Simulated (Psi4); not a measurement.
# SVWN5/def2-TZVPP run of SeO2 (SMILES O=[Se]=O)

Aim: the vertical ionisation energy of SeO2 at SVWN5/def2-TZVPP, from 2 runs. 

The results are computed with Psi4 1.11.

2 further runs of the same task are left out: 2 set aside as unsound or not needed.

**What was measured.**

From NIST CCCBDB, for the gas: dipole moment 2.62 D.

The results are compared with them further down.

**1. The structure to begin with**

SeO2: 3 atoms, total charge 0, spin state singlet. As SMILES, `O=[Se]=O`. The shape is that of a PBE0-D4/def2-TZVP optimisation.

Bond lengths: O1–Se2 1.599 Å, Se2–O3 1.599 Å. Angles: O1–Se2–O3 113.8°.

**2. The energy at SVWN5/def2-TZVPP**

job.dat

```
memory 1600 MB

molecule geom {
  0 1
  O      0.450000    -1.291360     0.094840
  Se    -0.515880    -0.067700    -0.261270
  O      0.065880     1.359070     0.166440
  symmetry c1
}

set {
  basis                def2-TZVPP
  puream               true
  e_convergence        1e-09
  d_convergence        1e-08
  scf_type             pk
  dft_radial_points    99
  dft_spherical_points 590
}

e_tot, wfn = energy('scf', dft_functional={"name": "SVWN5", "x_functionals": {"LDA_X": {}}, "c_functionals": {"LDA_C_VWN": {}}}, return_wfn=True)
oeprop(wfn, 'WIBERG_LOWDIN_INDICES', 'QUADRUPOLE', 'MULLIKEN_CHARGES', title='SCF')
```

Started as:

```console
$ psi4 -i job.dat -o job.out -n 1
```

job.out:

```text
[...]
  Running in c1 symmetry.
[...]
  Nuclear repulsion =  192.664803039660285
[...]
  Multiplicity = 1
[...]
  Nalpha       = 25
  Nbeta        = 25
[...]
    Number of basis functions: 110
[...]
   @RKS iter   1: -2546.84634910885052   -1.65544e+00   1.93071e-02 DIIS/ADIIS
[...]
   @RKS iter  12: -2547.56202993295346   -4.54747e-12   7.69575e-09 DIIS
[...]
    Orbital Energies [Eh]
    ---------------------
    Doubly Occupied:
       1A   -451.449235     2A    -57.457983     3A    -51.668005
       4A    -51.665829     5A    -51.665268     6A    -18.653784
       7A    -18.653759     8A     -7.642846     9A     -5.653432
      10A     -5.649792    11A     -5.646059    12A     -2.113422
      13A     -2.111354    14A     -2.109211    15A     -2.108551
      16A     -2.105713    17A     -0.988892    18A     -0.907593
      19A     -0.592592    20A     -0.415863    21A     -0.415139
      22A     -0.408440    23A     -0.320073    24A     -0.296591
      25A     -0.286761
[...]
  @RKS Final Energy: -2547.56202993295346
   => Energetics <=
    Nuclear Repulsion Energy =            192.6648030396602849
    One-Electron Energy =               -3931.0043589099532255
    Two-Electron Energy =                1290.5322535375164534
    DFT Exchange-Correlation Energy =     -99.7547276001774321
    Empirical Dispersion Energy =           0.0000000000000000
    VV10 Nonlocal Energy =                  0.0000000000000000
    Total Energy =                      -2547.5620299329534646
[...]
 Multipole Moments:
 ------------------------------------------------------------------------------------
     Multipole            Electronic (a.u.)      Nuclear  (a.u.)        Total (a.u.)
 ------------------------------------------------------------------------------------
 L = 1.  Multiply by 2.5417464519 to convert [e a0] to [Debye]
 Dipole X            :         -3.8252565            2.7976868           -1.0275697
 Dipole Y            :         -0.4496172            0.3288447           -0.1207725
 Dipole Z            :          0.0000000           -0.0000000            0.0000000
 Magnitude           :                                                    1.0346427
 L = 2.  Multiply by 1.3450342976 to convert [e a0^2] to [Debye ang]
 Quadrupole XX       :        -51.9611450           30.7835215          -21.1776235
 Quadrupole XY       :          8.8693486           -8.4332043            0.4361443
[...]
  Mulliken Charges: (a.u.)
   Center  Symbol    Alpha    Beta     Spin     Total
       1     O     4.18800  4.18800  0.00000 -0.37600
       2    SE    16.62400 16.62400  0.00000  0.75200
       3     O     4.18800  4.18800  0.00000 -0.37600
   Total alpha = 25.00000, Total beta = 25.00000, Total charge = -0.00000
  Wiberg Bond Indices using Orthogonal Lowdin Orbitals:
[...]
```

It took 16 s on 1 thread of Intel Xeon Platinum 8488C (Sapphire Rapids), shared host; peak memory 0.54 GiB.

**3. The doublet cation at the same level**

o2se.inp

```
memory 1600 MB

molecule {
  1 2
  O      0.450000    -1.291360     0.094840
  Se    -0.515880    -0.067700    -0.261270
  O      0.065880     1.359070     0.166440
  symmetry c1
}

set globals {
  basis                def2-TZVPP
  reference            uks
  puream               true
  e_convergence        1e-09
  d_convergence        1e-08
  scf_type             pk
  dft_radial_points    99
  dft_spherical_points 590
  maxiter              100
}

energy("scf", dft_functional={"name": "SVWN5", "x_functionals": {"LDA_X": {}}, "c_functionals": {"LDA_C_VWN": {}}})
print_variables()
```

Started as:

```console
$ psi4 o2se.inp o2se.out -n 1
```

o2se.out:

```text
[...]
  Running in c1 symmetry.
[...]
  Nuclear repulsion =  192.664803039660285
[...]
  Multiplicity = 2
[...]
  Nalpha       = 25
  Nbeta        = 24
[...]
    Number of basis functions: 110
[...]
   @UKS iter   1: -2546.58022372243158   -1.38932e+00   1.82411e-02 DIIS/ADIIS
[...]
   @UKS iter  16: -2547.12879283951179   -1.36424e-12   8.70051e-09 DIIS
[...]
   @S^2 Observed:                7.537864740E-01
[...]
    Orbital Energies [Eh]
    ---------------------
    Alpha Occupied:
       1A   -451.776573     2A    -57.784637     3A    -51.994276
       4A    -51.992740     5A    -51.992478     6A    -19.002233
       7A    -19.002207     8A     -7.967502     9A     -5.977010
      10A     -5.974097    11A     -5.972217    12A     -2.437055
      13A     -2.434462    14A     -2.434424    15A     -2.433281
      16A     -2.431555    17A     -1.315016    18A     -1.238333
      19A     -0.906425    20A     -0.740928    21A     -0.715307
      22A     -0.715079    23A     -0.630273    24A     -0.620472
      25A     -0.616589
    Alpha Virtual:
[...]
  @UKS Final Energy: -2547.12879283951179
   => Energetics <=
    Nuclear Repulsion Energy =            192.6648030396602849
    One-Electron Energy =               -3914.9608582864148048
    Two-Electron Energy =                1274.5392338399688015
    DFT Exchange-Correlation Energy =     -99.3719714327263404
    Empirical Dispersion Energy =           0.0000000000000000
    VV10 Nonlocal Energy =                  0.0000000000000000
    Total Energy =                      -2547.1287928395117888
[...]
 Multipole Moments:
 ------------------------------------------------------------------------------------
     Multipole            Electronic (a.u.)      Nuclear  (a.u.)        Total (a.u.)
 ------------------------------------------------------------------------------------
 L = 1.  Multiply by 2.5417464519 to convert [e a0] to [Debye]
 Dipole X            :         -3.4164273            2.7976868           -0.6187405
 Dipole Y            :         -0.4015823            0.3288447           -0.0727376
 Dipole Z            :          0.0000000           -0.0000000            0.0000000
 Magnitude           :                                                    0.6230013
[...]
```

It took 23 s on 1 thread of Intel Xeon Platinum 8488C (Sapphire Rapids), shared host; peak memory 0.55 GiB.

**4. Outcome**

Level: SVWN5/def2-TZVPP.

| quantity | value |
| --- | --- |
| singlet SeO2: total energy | -2547.56203 Eh |
| singlet SeO2: dipole moment | 2.63 D |
| singlet SeO2: HOMO energy | -7.80 eV |
| singlet SeO2: LUMO energy | -5.07 eV |
| singlet SeO2: HOMO–LUMO gap | 2.74 eV |
| doublet cation: total energy | -2547.12879 Eh |
| doublet cation: HOMO energy (highest over α and β) | -16.18 eV |
| doublet cation: LUMO energy (lowest over α and β) | -15.83 eV |
| doublet cation: ⟨S²⟩ | 0.754 |
| vertical ionisation energy (to the doublet cation) | 11.789 eV |

Removing an electron at fixed nuclei costs 11.79 eV (1137 kJ/mol). The negative HOMO energy of the first species, 7.80 eV, lies 3.99 eV below that difference. At SVWN5/def2-TZVPP: Experiment gives 2.62 D for the dipole moment (NIST CCCBDB), so the computed value is within 0.01 D.
